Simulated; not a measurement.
# The cluster Zn3S3− (doublet): reading failed and doubtful runs

2 inputs were typed for the cluster Zn3S3− (doublet). Each is run as it stands; the log then has to tell whether the result can be used.

Computed with an electronic-structure code, Gaussian basis. Level: the settings change from run to run.

1 further run of the same task is left out (set aside as unsound or not needed). Runs told in other sessions of the task aren't counted.

## (1) The geometry

An earlier B3LYP-D4/def2-SVPD relaxation fixed the geometry.

6 atoms, charge -1, spin multiplicity 2.

Atoms are counted from 1 here; the program's logs count them from 0.

Bond lengths: Zn1–S5 2.229 Å, Zn1–S6 2.204 Å, Zn2–S4 2.205 Å, Zn2–S5 2.230 Å, Zn3–S4 2.280 Å, Zn3–S6 2.280 Å. Angles: S5–Zn1–S6 151.9°, S4–Zn2–S5 151.7°, S4–Zn3–S6 138.6°, Zn2–S4–Zn3 95.2°, Zn1–S5–Zn2 87.5°, Zn1–S6–Zn3 95.0°.

## (2) Attempt 1

The input, in.yaml:

```yaml
crystal:
  periodic: [false, false, false]
  atoms:
    - {symbol: Zn, position_ang: [-1.766384, 0.111262, 0.311116]}
    - {symbol: Zn, position_ang: [0.983169, -1.045110, 1.087294]}
    - {symbol: Zn, position_ang: [0.846894, 1.007024, -1.507912]}
    - {symbol: S, position_ang: [2.408981, -0.198191, -0.365441]}
    - {symbol: S, position_ang: [-1.075030, -1.275953, 1.913111]}
    - {symbol: S, position_ang: [-1.397630, 1.400978, -1.438168]}
basis:
  gaussian: {orbitals: pcseg-2, fitting: {mean_field: def2-universal-jkfit}}
total_charge: -1
magnetization: {spin_polarized: true, initial_magnetization: 1}
hamiltonian: {xc: {name: HSE06}, dispersion: d3bj}
scf: {omitted_lower_state_checks: [starts]}
output: {forces: true}
```

Run with:

```sh
$ dft run in.yaml --threads 4 --pin off --events-out ev --progress --plain --max-ram 4787MiB
```

What it wrote:

```text
Functional definition: HSE06
  name "HSE06"
  cite "Heyd, Scuseria & Ernzerhof, J. Chem. Phys. 118, 8207 (2003) doi:10.1063/1.1564060"
  cite "Krukau, Vydrov, Izmaylov & Scuseria, J. Chem. Phys. 125, 224106 (2006) doi:10.1063/1.2404663"
  cite "Heyd & Scuseria, J. Chem. Phys. 120, 7274 (2004) doi:10.1063/1.1668634"
  cite "Ernzerhof & Perdew, J. Chem. Phys. 109, 3313 (1998) doi:10.1063/1.476928"
  cite "Perdew, Burke & Ernzerhof, Phys. Rev. Lett. 77, 3865 (1996) doi:10.1103/PhysRevLett.77.3865"
  parent pbe
  parameter a = 0.25
  parameter omega = 0.11/bohr
  # The whole range is PBE's own exchange, as in plane waves. The composition of these papers is wPBEh.
  exchange = pbe_x - a*pbe_x_sr(omega) + a*exact_x_sr(omega)
  correlation = pbe_c
these checks for a lower state are left out or cut short: starts
1176 factors; integrals over basis functions are off by at most 8.7e-1 eV
1176 factors; integrals over basis functions are off by at most 1.8e-7 eV
Error: with its mean field the run needs 6.00 GiB of memory, and 4.67 GiB are given
refused for memory
```

Wall time 1.2 s (4 threads of Arm Neoverse V2, shared host); peak memory 0.61 GiB.

Diagnosis: The run ended at the input check. It says: «with its mean field the run needs 6.00 GiB of memory, and 4.67 GiB are given» The memory limit is under what the program plans for this job. It asks for 6.00 GiB, and 4.67 GiB are there. The cure: raise the memory limit.

## (3) Attempt 2

The input, in.yaml:

```yaml
crystal:
  periodic: [false, false, false]
  atoms:
    - {symbol: Zn, position_ang: [-1.766384, 0.111262, 0.311116]}
    - {symbol: Zn, position_ang: [0.983169, -1.045110, 1.087294]}
    - {symbol: Zn, position_ang: [0.846894, 1.007024, -1.507912]}
    - {symbol: S, position_ang: [2.408981, -0.198191, -0.365441]}
    - {symbol: S, position_ang: [-1.075030, -1.275953, 1.913111]}
    - {symbol: S, position_ang: [-1.397630, 1.400978, -1.438168]}
basis:
  gaussian: {orbitals: pcseg-2, final_grid: {core_spheres: 5, valence_spheres: 4, degree: 11}}
total_charge: -1
magnetization: {spin_polarized: true, initial_magnetization: 1}
hamiltonian: {xc: {name: PBE1PBE}, dispersion: d3bjatm}
scf: {lower_state_search: light}
output: {forces: true}
```

The command is unchanged.

What it wrote:

```text
Error: YAML parse error: error: line 14 column 19: hamiltonian.xc: no functional is named "PBE1PBE"; the names, which are not case-sensitive, are SVWN5, SPW92, PBE, PBE0, PBEsol, revPBE, revPBE0, RPBE, rPW86-PBE, HSE06, wPBEh, LC-wPBE, HISS, HF, BLYP, B3LYP, B3LYP5, BHLYP, CAM-B3LYP, r2SCAN, r2SCANh, r2SCAN0, r2SCAN50, B97, wB97, wB97X, wB97X-V, B97M-V, wB97M-V, B2PLYP, B2GP-PLYP, PBE0-DH, PBE-QIDH
  --> <input>:14:19
   |
12 | total_charge: -1
13 | magnetization: {spin_polarized: true, initial_magnetization: 1}
14 | hamiltonian: {xc: {name: PBE1PBE}, dispersion: d3bjatm}
   |                   ^ hamiltonian.xc: no functional is named "PBE1PBE"; the names, which are not case-sensitive, are SVWN5, SPW92, PBE, PBE0, PBEsol, revPBE, revPBE0, RPBE, rPW86-PBE, HSE06, wPBEh, LC-wPBE, HISS, HF, BLYP, B3LYP, B3LYP5, BHLYP, CAM-B3LYP, r2SCAN, r2SCANh, r2SCAN0, r2SCAN50, B97, wB97, wB97X, wB97X-V, B97M-V, wB97M-V, B2PLYP, B2GP-PLYP, PBE0-DH, PBE-QIDH
15 | scf: {lower_state_search: light}
16 | output: {forces: true}
   |
```

It took 0.05 s on 4 threads of Arm Neoverse V2, shared host.

Diagnosis: Refused before any calculation. The method's name isn't one that the program takes here. Cure: name a functional that the program knows.

## (4) How the tries ended

```csv
attempt,level,ended,cause,time
1,HSE06/pcseg-2,refused,the memory limit is under what the program plans for this job,1.2 s
2,PBE1PBE/pcseg-2,refused,the method's name isn't one that the program takes here,0.05 s
```

In words: 2 refused. A refusal costs next to no computing time.
